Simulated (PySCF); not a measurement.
# SnSe: changing the method

What do other methods print for SnSe?

Program: PySCF 2.14.0. Level of theory: method and basis as typed in the scripts. These are calculated values, not measurements.

10 further runs of the same task are left out: 3 for a known fault of the program, 7 that didn't finish.

## (1) The system as given

SnSe: 2 atoms, charge 0, spin multiplicity 1.

Bond lengths: Sn1–Se2 2.342 Å.

## (2) Base script

input.py reads:

```python
from pyscf import gto, scf

mol = gto.M(
    atom='Sn 0 0 0; Se 0 0 2.342',
    basis='sto-3g',
    charge=0,
    spin=0,
    symmetry=True,
    verbose=4,
)
mf = scf.RHF(mol)
mf.kernel()
mf.dip_moment()
print('orbital energies (hartree):', mf.mo_energy[..., max(0, mol.nelec[1]-3):mol.nelec[0]+3].round(4))
```

The run is started by

```sh
$ OMP_NUM_THREADS=1 python input.py
```

The program printed:

```text
PySCF version 2.14.0

[INPUT] verbose = 4
[INPUT] num. atoms = 2
[INPUT] num. electrons = 84
[INPUT] charge = 0
[INPUT] spin (= nelec alpha-beta = 2S) = 0
[INPUT] symmetry True subgroup None
[INPUT] Mole.unit = angstrom
[INPUT] Symbol           X                Y                Z      unit          X                Y                Z       unit  Magmom
[INPUT]  1 Sn     0.000000000000   0.000000000000   0.000000000000 AA    0.000000000000   0.000000000000   0.000000000000 Bohr   0.0
[INPUT]  2 Se     0.000000000000   0.000000000000   2.342000000000 AA    0.000000000000   0.000000000000   4.425738583731 Bohr   0.0

nuclear repulsion = 384.116677439795
point group symmetry = Coov
symmetry origin: [0.         0.         1.79137038]
symmetry axis x: [1. 0. 0.]
symmetry axis y: [0. 1. 0.]
symmetry axis z: [0. 0. 1.]
num. orbitals of irrep A1 = 19
num. orbitals of irrep E1x = 10
num. orbitals of irrep E1y = 10
num. orbitals of irrep E2x = 3
num. orbitals of irrep E2y = 3
number of shells = 19
number of NR pGTOs = 135
number of NR cGTOs = 45
basis = sto-3g
ecp = {}

******** <class 'pyscf.scf.hf_symm.SymAdaptedRHF'> ********
method = SymAdaptedRHF
initial guess = minao
damping factor = 0
level_shift factor = 0
DIIS = <class 'pyscf.scf.diis.CDIIS'>
diis_start_cycle = 1
diis_space = 8
diis_damp = 0
SCF conv_tol = 1e-09
SCF conv_tol_grad = None
SCF max_cycles = 50
direct_scf = True
direct_scf_tol = 1e-13
Freeze 0 electrons in irreps []
    84 free electrons in irreps A1 E1x E1y E2x E2y
Set gradient conv threshold to 3.16228e-05
Initial guess from minao.
init E= -8316.37405375748
HOMO (A1) = -0.655177818337286  LUMO (E1y) = -0.410584898479098  gap/eV = 6.65571
cycle= 1 E= -8336.76150574686  delta_E= -20.4  |g|= 0.415  |ddm|= 2.11
HOMO (E1y) = -0.125100361560597  LUMO (E1y) = 0.129714578328611  gap/eV = 6.93387
cycle= 2 E= -8336.7630981811  delta_E= -0.00159  |g|= 0.453  |ddm|= 1.89
HOMO (E1y) = -0.200606076627767  LUMO (E1y) = 0.154599060943177  gap/eV = 9.66562
cycle= 3 E= -8336.86800696704  delta_E= -0.105  |g|= 0.0314  |ddm|= 0.952
HOMO (E1y) = -0.211644160136055  LUMO (E1y) = 0.15831842661397  gap/eV = 10.06719
cycle= 4 E= -8336.86865731674  delta_E= -0.00065  |g|= 0.00594  |ddm|= 0.0945
HOMO (E1y) = -0.211314623251542  LUMO (E1y) = 0.157166712684573  gap/eV = 10.02689
cycle= 5 E= -8336.86869465242  delta_E= -3.73e-05  |g|= 0.00195  |ddm|= 0.0256
HOMO (E1y) = -0.211430962159962  LUMO (E1y) = 0.157279390785184  gap/eV = 10.03312
cycle= 6 E= -8336.86870038977  delta_E= -5.74e-06  |g|= 0.000512  |ddm|= 0.0117
HOMO (E1y) = -0.211280782494213  LUMO (E1y) = 0.157195986811934  gap/eV = 10.02676
cycle= 7 E= -8336.86870068063  delta_E= -2.91e-07  |g|= 2.84e-05  |ddm|= 0.00311
HOMO (E1y) = -0.211295869679283  LUMO (E1y) = 0.157205160241988  gap/eV = 10.02742
cycle= 8 E= -8336.86870068116  delta_E= -5.28e-10  |g|= 5.88e-06  |ddm|= 0.000117
HOMO (E1y) = -0.21129214190248  LUMO (E1y) = 0.157202678441608  gap/eV = 10.02725
Extra cycle  E= -8336.8687006812  delta_E= -3.64e-11  |g|= 2.74e-06  |ddm|= 1.99e-05
converged SCF energy = -8336.8687006812
Dipole moment(X, Y, Z, Debye):  0.00000,  0.00000, -3.65409
orbital energies (hartree): [-0.2144 -0.2113 -0.2113  0.1572  0.1572  0.4105]
```

Wall time 0.85 s (1 thread of Arm Neoverse V2, shared host); peak memory 0.11 GiB.

In short: E(SCF) = -8336.868701 Eh, 8 cycles, μ = 3.65 D.

No relativity is included for the heavy element. The bond length is a typed value, not an optimised one.

## (3) R2scan (RKS)

Run 1 changes functional: none (Hartree–Fock) → r2scan; SCF type: RHF → RKS; step after the SCF: none → analyze.

input.py reads:

```python
from pyscf import gto, dft

mol = gto.M(
    atom='Sn 0 0 0; Se 0 0 2.342',
    basis='sto-3g',
    charge=0,
    spin=0,
    symmetry=True,
    verbose=4,
)
mf = dft.RKS(mol, xc='r2scan')
mf.kernel()
mf.analyze()
print('orbital energies (hartree):', mf.mo_energy[..., max(0, mol.nelec[1]-3):mol.nelec[0]+3].round(4))
```

The run is started by

```sh
$ OMP_NUM_THREADS=1 python input.py
```

The program printed:

```text
[... 30 set-up lines left out, the same as in an earlier log ...]
******** <class 'pyscf.dft.rks_symm.SymAdaptedRKS'> ********
method = SymAdaptedRKS
[... 12 set-up lines left out, the same as in an earlier log ...]
XC library pyscf.dft.libxc version 7.0.0
    S. Lehtola, C. Steigemann, M. J.T. Oliveira, and M. A.L. Marques.,  SoftwareX 7, 1–5 (2018)
XC functionals = r2scan
    J. W. Furness, A. D. Kaplan, J. Ning, J. P. Perdew, and J. Sun.,  J. Phys. Chem. Lett. 11, 8208-8215 (2020)
    J. W. Furness, A. D. Kaplan, J. Ning, J. P. Perdew, and J. Sun.,  J. Phys. Chem. Lett. 11, 9248-9248 (2020)
    J. W. Furness, A. D. Kaplan, J. Ning, J. P. Perdew, and J. Sun.,  J. Phys. Chem. Lett. 11, 8208-8215 (2020)
    J. W. Furness, A. D. Kaplan, J. Ning, J. P. Perdew, and J. Sun.,  J. Phys. Chem. Lett. 11, 9248-9248 (2020)
radial grids:
    Treutler-Ahlrichs [JCP 102, 346 (1995); DOI:10.1063/1.469408] (M4) radial grids
[... 1 set-up line left out, the same as in an earlier log ...]
becke partition: Becke, JCP 88, 2547 (1988); DOI:10.1063/1.454033
pruning grids: <function nwchem_prune>
grids dens level: 3
symmetrized grids: True
atomic radii adjust function: <function treutler_atomic_radii_adjust>
small_rho_cutoff = 0
[... 4 set-up lines left out, the same as in an earlier log ...]
tot grids = 42384
init E= -8321.0920117184
HOMO (A1) = -0.665018642826012  LUMO (E1y) = -0.518938390356576  gap/eV = 3.97505
cycle= 1 E= -8340.3560504835  delta_E= -19.3  |g|= 0.451  |ddm|= 2.12
HOMO (A1) = -0.0644631494257434  LUMO (E1y) = 0.0912252376015177  gap/eV = 4.23650
cycle= 2 E= -8338.51054364964  delta_E= 1.85  |g|= 1.51  |ddm|= 4.28
HOMO (A1) = -0.111278977061122  LUMO (E1y) = 0.0251613320982425  gap/eV = 3.71273
cycle= 3 E= -8340.46895328247  delta_E= -1.96  |g|= 0.175  |ddm|= 3.86
HOMO (A1) = -0.115352920618006  LUMO (E1y) = 0.0161104685893243  gap/eV = 3.57730
cycle= 4 E= -8340.48000477659  delta_E= -0.0111  |g|= 0.114  |ddm|= 0.151
HOMO (A1) = -0.1178412403861  LUMO (E1y) = 0.0122359921198806  gap/eV = 3.53958
cycle= 5 E= -8340.48752020947  delta_E= -0.00752  |g|= 0.0197  |ddm|= 0.214
HOMO (A1) = -0.117292872836381  LUMO (E1y) = 0.0117769163667934  gap/eV = 3.51217
cycle= 6 E= -8340.48771347649  delta_E= -0.000193  |g|= 0.00749  |ddm|= 0.0322
HOMO (A1) = -0.117336920823397  LUMO (E1y) = 0.0117555475524265  gap/eV = 3.51278
cycle= 7 E= -8340.4877443755  delta_E= -3.09e-05  |g|= 0.000476  |ddm|= 0.0147
HOMO (A1) = -0.117326553443086  LUMO (E1y) = 0.0117538508066851  gap/eV = 3.51246
cycle= 8 E= -8340.48774450378  delta_E= -1.28e-07  |g|= 1.14e-05  |ddm|= 0.00104
HOMO (A1) = -0.117326252929909  LUMO (E1y) = 0.011754141043978  gap/eV = 3.51246
cycle= 9 E= -8340.48774450383  delta_E= -4.37e-11  |g|= 1.82e-07  |ddm|= 2.49e-05
HOMO (A1) = -0.117326260732201  LUMO (E1y) = 0.0117541207276535  gap/eV = 3.51246
Extra cycle  E= -8340.48774450383  delta_E= -3.64e-12  |g|= 7.07e-07  |ddm|= 1.87e-06
converged SCF energy = -8340.48774450383
**** SCF Summaries ****
Total Energy =                       -8340.487744503830982
Nuclear Repulsion Energy =             384.116677439795012
One-electron Energy =               -12344.208790167638654
Two-electron Energy =                 3619.604368224012887
Two-electron Coulomb Energy =         3869.322047197539177
DFT Exchange-Correlation Energy =     -249.717678973526176
HOMO-LUMO gap [eV] =                     3.512456087512961
Wave-function symmetry id = 0
occupancy for each irrep:     A1  E1x  E1y  E2x  E2y
                              18    9    9    3    3
**** MO energy ****
MO #1 (A1 #1), energy= -1018.40444899312 occ= 2
MO #2 (A1 #2), energy= -447.898575238726 occ= 2
MO #3 (A1 #3), energy= -148.779895601045 occ= 2
MO #4 (E1x #1), energy= -141.426849458691 occ= 2
MO #5 (E1y #1), energy= -141.426849458691 occ= 2
MO #6 (A1 #4), energy= -141.426430309771 occ= 2
MO #7 (A1 #5), energy= -55.7372591939974 occ= 2
MO #8 (A1 #6), energy= -51.0458255740107 occ= 2
MO #9 (E1x #2), energy= -51.0446782049265 occ= 2
MO #10 (E1y #2), energy= -51.0446782049265 occ= 2
MO #11 (A1 #7), energy= -27.3876578542229 occ= 2
MO #12 (E1x #3), energy= -24.6921194041177 occ= 2
MO #13 (E1y #3), energy= -24.6921194041177 occ= 2
MO #14 (A1 #8), energy= -24.6902115640155 occ= 2
MO #15 (E2x #1), energy= -16.7627946734379 occ= 2
MO #16 (E2y #1), energy= -16.7627946734379 occ= 2
MO #17 (E1x #4), energy= -16.7611903314917 occ= 2
MO #18 (E1y #4), energy= -16.7611903314917 occ= 2
MO #19 (A1 #9), energy= -16.7609226027018 occ= 2
MO #20 (A1 #10), energy= -6.95082599504127 occ= 2
MO #21 (A1 #11), energy= -4.97480380630707 occ= 2
MO #22 (E1x #5), energy= -4.96786205905093 occ= 2
MO #23 (E1y #5), energy= -4.96786205905093 occ= 2
MO #24 (A1 #12), energy= -3.96471125961949 occ= 2
MO #25 (E1x #6), energy= -2.85064447564718 occ= 2
MO #26 (E1y #6), energy= -2.85064447564718 occ= 2
MO #27 (A1 #13), energy= -2.84372184675648 occ= 2
MO #28 (A1 #14), energy= -0.907708992704429 occ= 2
MO #29 (E1x #7), energy= -0.903605356298017 occ= 2
MO #30 (E1y #7), energy= -0.903605356298017 occ= 2
MO #31 (E2x #2), energy= -0.899793827779626 occ= 2
MO #32 (E2y #2), energy= -0.899793827779626 occ= 2
MO #33 (A1 #15), energy= -0.523595998181116 occ= 2
MO #34 (E2x #3), energy= -0.440973151905235 occ= 2
MO #35 (E2y #3), energy= -0.440973151905235 occ= 2
MO #36 (E1x #8), energy= -0.43706750260357 occ= 2
MO #37 (E1y #8), energy= -0.43706750260357 occ= 2
MO #38 (A1 #16), energy= -0.422071082930101 occ= 2
MO #39 (A1 #17), energy= -0.24673439135233 occ= 2
MO #40 (E1x #9), energy= -0.125033046221775 occ= 2
MO #41 (E1y #9), energy= -0.125033046221775 occ= 2
MO #42 (A1 #18), energy= -0.117326260732201 occ= 2
MO #43 (E1x #10), energy= 0.0117541207276535 occ= 0
MO #44 (E1y #10), energy= 0.0117541207276535 occ= 0
MO #45 (A1 #19), energy= 0.225302116444695 occ= 0
 ** Mulliken pop on meta-lowdin orthogonal AOs  **
 ** Mulliken pop  **
pop of  0 Sn 1s           2.00000
pop of  0 Sn 2s           2.00000
pop of  0 Sn 3s           1.99996
pop of  0 Sn 4s           2.00000
pop of  0 Sn 5s           1.88052
pop of  0 Sn 2px          2.00000
pop of  0 Sn 2py          2.00000
pop of  0 Sn 2pz          2.00000
pop of  0 Sn 3px          1.99997
pop of  0 Sn 3py          1.99997
pop of  0 Sn 3pz          1.99995
pop of  0 Sn 4px          1.99837
pop of  0 Sn 4py          1.99837
pop of  0 Sn 4pz          1.99920
pop of  0 Sn 5px          0.50249
pop of  0 Sn 5py          0.50249
pop of  0 Sn 5pz          0.91899
pop of  0 Sn 3dxy         2.00000
pop of  0 Sn 3dyz         2.00000
pop of  0 Sn 3dz^2        1.99997
pop of  0 Sn 3dxz         2.00000
pop of  0 Sn 3dx2-y2      2.00000
pop of  0 Sn 4dxy         2.00000
pop of  0 Sn 4dyz         1.99892
pop of  0 Sn 4dz^2        1.97572
pop of  0 Sn 4dxz         1.99892
pop of  0 Sn 4dx2-y2      2.00000
pop of  1 Se 1s           2.00000
pop of  1 Se 2s           1.99998
pop of  1 Se 3s           1.99991
pop of  1 Se 4s           1.90180
pop of  1 Se 2px          2.00000
pop of  1 Se 2py          2.00000
pop of  1 Se 2pz          2.00000
pop of  1 Se 3px          1.99951
pop of  1 Se 3py          1.99951
pop of  1 Se 3pz          1.99881
pop of  1 Se 4px          1.50116
pop of  1 Se 4py          1.50116
pop of  1 Se 4pz          1.32884
pop of  1 Se 3dxy         2.00000
pop of  1 Se 3dyz         1.99961
pop of  1 Se 3dz^2        1.99637
pop of  1 Se 3dxz         1.99961
pop of  1 Se 3dx2-y2      2.00000
 ** Mulliken atomic charges  **
charge of    0Sn =      0.22624
charge of    1Se =     -0.22624
Dipole moment(X, Y, Z, Debye):  0.00000,  0.00000, -2.26967
orbital energies (hartree): [-0.125  -0.125  -0.1173  0.0118  0.0118  0.2253]
```

It took 3.3 s on 1 thread of Arm Neoverse V2, shared host; peak memory 0.21 GiB.

Outcome: E(SCF) = -8340.487745 Eh, 9 cycles, μ = 2.27 D.

## (4) Mn15l (RKS)

Run 2 changes functional: none (Hartree–Fock) → mn15l; SCF type: RHF → RKS; step after the SCF: none → analyze.

input.py reads:

```python
from pyscf import gto, dft

mol = gto.M(
    atom='Sn 0 0 0; Se 0 0 2.342',
    basis='sto-3g',
    charge=0,
    spin=0,
    symmetry=True,
    verbose=4,
)
mf = dft.RKS(mol, xc='mn15l')
mf.kernel()
mf.analyze()
print('orbital energies (hartree):', mf.mo_energy[..., max(0, mol.nelec[1]-3):mol.nelec[0]+3].round(4))
```

The run is started by

```sh
$ OMP_NUM_THREADS=1 python input.py
```

The program printed:

```text
[... 46 set-up lines left out, the same as in an earlier log ...]
XC functionals = mn15l
    H. S. Yu, X. He, and D. G. Truhlar.,  J. Chem. Theory Comput. 12, 1280-1293 (2016)
    H. S. Yu, X. He, and D. G. Truhlar.,  J. Chem. Theory Comput. 12, 1280-1293 (2016)
[... 14 set-up lines left out, the same as in an earlier log ...]
init E= -8315.17189297179
HOMO (A1) = -0.639365435940412  LUMO (E1y) = -0.49227975516644  gap/eV = 4.00241
cycle= 1 E= -8334.37773481593  delta_E= -19.2  |g|= 0.451  |ddm|= 2.12
HOMO (A1) = -0.047117995757099  LUMO (E1y) = 0.106102158733789  gap/eV = 4.16933
cycle= 2 E= -8332.66381332076  delta_E= 1.71  |g|=  1.5  |ddm|= 4.21
HOMO (A1) = -0.0945598918887209  LUMO (E1y) = 0.0472549736846237  gap/eV = 3.85898
cycle= 3 E= -8334.50038638153  delta_E= -1.84  |g|= 0.128  |ddm|=  3.7
HOMO (A1) = -0.0998520428471092  LUMO (E1y) = 0.0390116023429642  gap/eV = 3.77867
cycle= 4 E= -8334.50708607966  delta_E= -0.0067  |g|= 0.072  |ddm|= 0.129
HOMO (A1) = -0.101562961792414  LUMO (E1y) = 0.0364839728282567  gap/eV = 3.75645
cycle= 5 E= -8334.51011879867  delta_E= -0.00303  |g|= 0.00713  |ddm|= 0.146
HOMO (A1) = -0.101450412750861  LUMO (E1y) = 0.0362812468333028  gap/eV = 3.74787
cycle= 6 E= -8334.51014702639  delta_E= -2.82e-05  |g|= 0.00161  |ddm|= 0.0136
HOMO (A1) = -0.101504770618447  LUMO (E1y) = 0.0362625259935122  gap/eV = 3.74884
cycle= 7 E= -8334.51014851942  delta_E= -1.49e-06  |g|= 0.00014  |ddm|= 0.00402
HOMO (A1) = -0.101499545688496  LUMO (E1y) = 0.0362656412174973  gap/eV = 3.74878
cycle= 8 E= -8334.51014853026  delta_E= -1.08e-08  |g|= 1.42e-05  |ddm|= 0.000278
HOMO (A1) = -0.101499500254625  LUMO (E1y) = 0.036265896538094  gap/eV = 3.74879
cycle= 9 E= -8334.51014853041  delta_E= -1.49e-10  |g|= 3.77e-08  |ddm|= 3.07e-05
HOMO (A1) = -0.101499505540059  LUMO (E1y) = 0.0362658910244014  gap/eV = 3.74879
Extra cycle  E= -8334.5101485304  delta_E= 9.09e-12  |g|= 1.2e-07  |ddm|= 3.34e-07
converged SCF energy = -8334.5101485304
**** SCF Summaries ****
Total Energy =                       -8334.510148530400329
Nuclear Repulsion Energy =             384.116677439795012
One-electron Energy =               -12343.864215549298024
Two-electron Energy =                 3625.237389579102000
Two-electron Coulomb Energy =         3868.972757449279015
DFT Exchange-Correlation Energy =     -243.735367870176844
HOMO-LUMO gap [eV] =                     3.748787386113918
Wave-function symmetry id = 0
occupancy for each irrep:     A1  E1x  E1y  E2x  E2y
                              18    9    9    3    3
**** MO energy ****
MO #1 (A1 #1), energy= -1016.8585081841 occ= 2
MO #2 (A1 #2), energy= -446.892184735744 occ= 2
MO #3 (A1 #3), energy= -147.894125753478 occ= 2
MO #4 (A1 #4), energy= -141.376179857012 occ= 2
MO #5 (E1x #1), energy= -141.376142770681 occ= 2
MO #6 (E1y #1), energy= -141.376142770681 occ= 2
MO #7 (A1 #5), energy= -55.1871843692442 occ= 2
MO #8 (A1 #6), energy= -51.0043727105908 occ= 2
MO #9 (E1x #2), energy= -51.0025260340914 occ= 2
MO #10 (E1y #2), energy= -51.0025260340914 occ= 2
MO #11 (A1 #7), energy= -26.8859140495824 occ= 2
MO #12 (E1x #3), energy= -24.5291865725635 occ= 2
MO #13 (E1y #3), energy= -24.5291865725635 occ= 2
MO #14 (A1 #8), energy= -24.5262403213353 occ= 2
MO #15 (E2x #1), energy= -16.7149687141869 occ= 2
MO #16 (E2y #1), energy= -16.7149687141869 occ= 2
MO #17 (A1 #9), energy= -16.7126102291066 occ= 2
MO #18 (E1x #4), energy= -16.7124906557184 occ= 2
MO #19 (E1y #4), energy= -16.7124906557184 occ= 2
MO #20 (A1 #10), energy= -6.79809259160149 occ= 2
MO #21 (A1 #11), energy= -4.92834063692165 occ= 2
MO #22 (E1x #5), energy= -4.92053704566101 occ= 2
MO #23 (E1y #5), energy= -4.92053704566101 occ= 2
MO #24 (A1 #12), energy= -3.92381236516029 occ= 2
MO #25 (E1x #6), energy= -2.84938311165501 occ= 2
MO #26 (E1y #6), energy= -2.84938311165501 occ= 2
MO #27 (A1 #13), energy= -2.83945315577924 occ= 2
MO #28 (A1 #14), energy= -0.867860824735609 occ= 2
MO #29 (E1x #7), energy= -0.86304912030503 occ= 2
MO #30 (E1y #7), energy= -0.86304912030503 occ= 2
MO #31 (E2x #2), energy= -0.858971533581189 occ= 2
MO #32 (E2y #2), energy= -0.858971533581189 occ= 2
MO #33 (A1 #15), energy= -0.515538590696083 occ= 2
MO #34 (E2x #3), energy= -0.426522313964297 occ= 2
MO #35 (E2y #3), energy= -0.426522313964297 occ= 2
MO #36 (E1x #8), energy= -0.420280920481724 occ= 2
MO #37 (E1y #8), energy= -0.420280920481724 occ= 2
MO #38 (A1 #16), energy= -0.407537429587801 occ= 2
MO #39 (A1 #17), energy= -0.226554996250073 occ= 2
MO #40 (E1x #9), energy= -0.109153243594945 occ= 2
MO #41 (E1y #9), energy= -0.109153243594945 occ= 2
MO #42 (A1 #18), energy= -0.101499505540059 occ= 2
MO #43 (E1x #10), energy= 0.0362658910244014 occ= 0
MO #44 (E1y #10), energy= 0.0362658910244014 occ= 0
MO #45 (A1 #19), energy= 0.268564447995622 occ= 0
 ** Mulliken pop on meta-lowdin orthogonal AOs  **
 ** Mulliken pop  **
pop of  0 Sn 1s           2.00000
pop of  0 Sn 2s           1.99999
pop of  0 Sn 3s           1.99994
pop of  0 Sn 4s           1.99997
pop of  0 Sn 5s           1.86235
pop of  0 Sn 2px          2.00000
pop of  0 Sn 2py          2.00000
pop of  0 Sn 2pz          2.00000
pop of  0 Sn 3px          1.99995
pop of  0 Sn 3py          1.99995
pop of  0 Sn 3pz          1.99993
pop of  0 Sn 4px          1.99803
pop of  0 Sn 4py          1.99803
pop of  0 Sn 4pz          1.99907
pop of  0 Sn 5px          0.48238
pop of  0 Sn 5py          0.48238
pop of  0 Sn 5pz          0.94135
pop of  0 Sn 3dxy         2.00000
pop of  0 Sn 3dyz         2.00000
pop of  0 Sn 3dz^2        1.99996
pop of  0 Sn 3dxz         2.00000
pop of  0 Sn 3dx2-y2      2.00000
pop of  0 Sn 4dxy         2.00000
pop of  0 Sn 4dyz         1.99885
pop of  0 Sn 4dz^2        1.97597
pop of  0 Sn 4dxz         1.99885
pop of  0 Sn 4dx2-y2      2.00000
pop of  1 Se 1s           2.00000
pop of  1 Se 2s           1.99998
pop of  1 Se 3s           1.99987
pop of  1 Se 4s           1.89613
pop of  1 Se 2px          2.00000
pop of  1 Se 2py          2.00000
pop of  1 Se 2pz          1.99999
pop of  1 Se 3px          1.99945
pop of  1 Se 3py          1.99945
pop of  1 Se 3pz          1.99869
pop of  1 Se 4px          1.52177
pop of  1 Se 4py          1.52177
pop of  1 Se 4pz          1.33056
pop of  1 Se 3dxy         2.00000
pop of  1 Se 3dyz         1.99956
pop of  1 Se 3dz^2        1.99624
pop of  1 Se 3dxz         1.99956
pop of  1 Se 3dx2-y2      2.00000
 ** Mulliken atomic charges  **
charge of    0Sn =      0.26303
charge of    1Se =     -0.26303
Dipole moment(X, Y, Z, Debye):  0.00000,  0.00000, -2.53712
orbital energies (hartree): [-0.1092 -0.1092 -0.1015  0.0363  0.0363  0.2686]
```

Run time: 3.2 s. Hardware: 1 thread of Arm Neoverse V2, shared host.

Outcome: E(SCF) = -8334.510149 Eh, 9 cycles, μ = 2.54 D.

[end of part 1 of 2]
